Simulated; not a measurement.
# Ti: from a guess to a relaxed structure, part 3 of 4

Where does this trial cell of Ti go when cell and atoms are let free?

DFT PBE, scalar-relativistic, plane waves, PAW. The steps go on from the part before.

### Step 4. Spin check on a coarse mesh

input.yaml

```yaml
crystal:
  lattice:
    - [0.0, 7.1855091626, 7.1855091626]
    - [7.1855091626, 0.0, 7.1855091626]
    - [7.1855091626, 7.1855091626, 0.0]
  atoms:
    - { symbol: Ti, position: [0.3139166125, 0.5620277958, 0.5620277958], spin: 1.0 }
    - { symbol: Ti, position: [0.6879722042, 0.6879722042, 0.6879722042], spin: 1.0 }
    - { symbol: Ti, position: [0.6879722042, 0.6879722042, 0.9360833875], spin: 1.0 }
    - { symbol: Ti, position: [0.6879722042, 0.9360833875, 0.6879722042], spin: 1.0 }
    - { symbol: Ti, position: [0.5620277958, 0.3139166125, 0.5620277958], spin: 1.0 }
    - { symbol: Ti, position: [0.5620277958, 0.5620277958, 0.5620277958], spin: 1.0 }
    - { symbol: Ti, position: [0.5620277958, 0.5620277958, 0.3139166125], spin: 1.0 }
    - { symbol: Ti, position: [0.9360833875, 0.6879722042, 0.6879722042], spin: 1.0 }
basis:
  ecutwfc: 420
kpoints:
  mp_grid: { grid: [2, 2, 2] }
hamiltonian:
  xc: pbe
scf:
  occupations: { method: gaussian, width: 0.1 }
  lower_state_search: "off"
output:
  forces: true
  stress: true
  eigenvalues: true
  populations: true
magnetization:
  spin_polarized: true
```

Command:

```console
$ dft run input.yaml --threads 1 --pin off --max-ram 2560MiB --backend cpu --events-out ev --progress --plain --runs-dir out
```

Log, cut to the lines that bear on the results:

```text
[...]
SCF converged after 17 iterations
Magnetization: 8.6735 μB (52.3367 up, 43.6633 down)
Absolute magnetization: 9.3886 μB (∫|ρ↑−ρ↓|, with the PAW one-centre terms)
Spin contamination: 0.3972 ħ² per cell (⟨S²⟩ above its minimum at these occupations)
[...]
Free energy (F): -19976.526125 eV
[...]
E sigma→0 (E₀):  -19976.492168 eV
Entropy (-TS):   -0.067914 eV (-8.489 meV/atom)
Fermi energy:    -0.145639 eV
[...]
  P = ⅓ Tr σ = -0.1415 GPa (-1.415 kbar)
--- Band table (eV; the first three rows and the last of 6) ---
[...]
--- Löwdin populations: 8 sites ---
  site symbol       q [e]    m [muB]
     0     Ti     11.9316     1.0637
     1     Ti     11.9316     1.0637
     2     Ti     11.9316     1.0637
     3     Ti     11.9316     1.0637
     4     Ti     11.9316     1.0637
     5     Ti     11.9316     1.0637
     6     Ti     11.9316     1.0637
     7     Ti     11.9316     1.0637
  spilling = 0.005701 (of n_electrons = 96.000000)
```

Run time: 25 s. Hardware: 1 thread of Intel Xeon Platinum 8488C (Sapphire Rapids), shared host; peak memory 1.2 GiB.

By site:

| atom | moment in the atom's sphere (μB) | Löwdin electrons |
| --- | --- | --- |
| Ti1 | 0.75 | 11.93 |
| Ti2 | 0.75 | 11.93 |
| Ti3 | 0.75 | 11.93 |
| Ti4 | 0.75 | 11.93 |
| Ti5 | 0.75 | 11.93 |
| Ti6 | 0.75 | 11.93 |
| Ti7 | 0.75 | 11.93 |
| Ti8 | 0.75 | 11.93 |

The Löwdin counts miss 0.55 of the 96 electrons, which the atomic orbitals do not span, so they are no charges.

The same cell is solved with trial moments on Ti. The largest site moment that stays is 0.75 μB and the cell's total 8.67 μB. The workflow keeps spin only above 0.25 μB on a site, so spin is kept from here on.

(Continued in part 4 of 4.)
